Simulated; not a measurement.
Program: an electronic-structure code.

Input:

```yaml
crystal:
  lattice:
    - [7.284, 0.0, 0.0]
    - [0.0, 5.375, 0.0]
    - [0.0, 0.0, 16.168538]
  atoms:
    - { symbol: Na, position: [0.01912081, -0.01056305, 0.24052803] }
    - { symbol: "N", position: [0.0, 0.0, 0.0730716] }
    - { symbol: O, position: [0.28412071, 0.68709124, 0.19580797] }
    - { symbol: O, position: [0.25945113, 0.29397144, 0.19502156] }
    - { symbol: Na, position: [0.25, 0.5, 0.0618485] }
    - { symbol: "N", position: [0.29531956, 0.48706886, 0.23753359] }
    - { symbol: O, position: [-0.08450965, 0.45088967, 0.49708043] }
    - { symbol: O, position: [-0.17301993, 1.2985829, 0.45770046] }
    - { symbol: Na, position: [0.50298989, -0.00154474, 0.2435019] }
    - { symbol: "N", position: [0.5, 0.0, 0.0730716] }
    - { symbol: O, position: [0.78561066, 0.68148408, 0.20232258] }
    - { symbol: O, position: [0.75733617, 0.28690214, 0.20368529] }
    - { symbol: Na, position: [0.75, 0.5, 0.0618485] }
    - { symbol: "N", position: [0.79430287, 0.48269057, 0.24466282] }
    - { symbol: O, position: [0.18187959, -0.02207898, 0.36368313] }
    - { symbol: O, position: [0.47192089, 0.93411853, 0.38927623] }
    - { symbol: "N", position: [0.30957001, 0.93208376, 0.41267694], spin: 1.0 }
magnetization:
  spin_polarized: true
basis:
  ecutwfc: 420.0
kpoints:
  mp_grid: { grid: [2, 2, 1] }
hamiltonian:
  xc: pbe
scf:
  occupations: { method: gaussian, width: 0.02 }
  lower_state_search: "off"
  max_iter: 83
neb:
  images: 5
  f_tol: 0.05
  initial_path: idpp
  max_iterations: 7
  constraints: [{ sites: [1, 4, 9, 12] }]
  final_atoms:
    - { symbol: Na, position: [-0.00717561, -0.00295817, 0.23737753] }
    - { symbol: "N", position: [0.0, 0.0, 0.07307162] }
    - { symbol: O, position: [0.23962128, 0.69823253, 0.19615593] }
    - { symbol: O, position: [0.23027527, 0.30244259, 0.1969234] }
    - { symbol: Na, position: [0.25, 0.5, 0.06184851] }
    - { symbol: "N", position: [0.21916948, 0.50011147, 0.23952588] }
    - { symbol: O, position: [0.36631908, 0.0034695, 0.3718325] }
    - { symbol: O, position: [0.06794687, 0.99358437, 0.37874705] }
    - { symbol: Na, position: [0.4826128, -0.00160325, 0.23672614] }
    - { symbol: "N", position: [0.5, 0.0, 0.07307162] }
    - { symbol: O, position: [0.74065967, 0.69828659, 0.20233509] }
    - { symbol: O, position: [0.73336306, 0.30187226, 0.20218188] }
    - { symbol: Na, position: [0.75, 0.5, 0.06184851] }
    - { symbol: "N", position: [0.7206755, 0.49998373, 0.24473021] }
    - { symbol: O, position: [0.59891866, -0.47720994, 0.46648009] }
    - { symbol: O, position: [0.49145689, 0.52647192, 0.5244633] }
    - { symbol: "N", position: [0.22113016, 0.99428358, 0.41242154] }
  order_check: false
```

Launched with:

```bash
$ dft run input.yaml --threads 2 --pin off --max-ram 5120MiB --backend cpu --events-out ev --progress --plain --runs-dir out
```

What happens?

The run ended unconverged.

```
[...]
Error: did not converge after 83 iterations: dr2 = 1.28e-3 (threshold 1.00e-7), under the density mixer `msr1`, which `scf.mixing.algorithm: auto` chose by the deck's other keys (type `scf.mixing.algorithm: msr1` to keep it); raise `scf.max_iter`, which need not help a stalled SCF, or adjust the mixing (`scf.mixing`) or, under a smearing, its width (`scf.occupations.width`, in either direction: another width is another result); this run sums exchange and correlation on more points than the …
```

Time and hardware: 4 timed runs behind this (inputs of 17 atoms; all unconverged or failed) lasted 3.3 to 15 min of wall time each, on 2 threads of Intel Xeon Platinum 8488C (Sapphire Rapids). The hosts were shared with other jobs. The program was a development build.
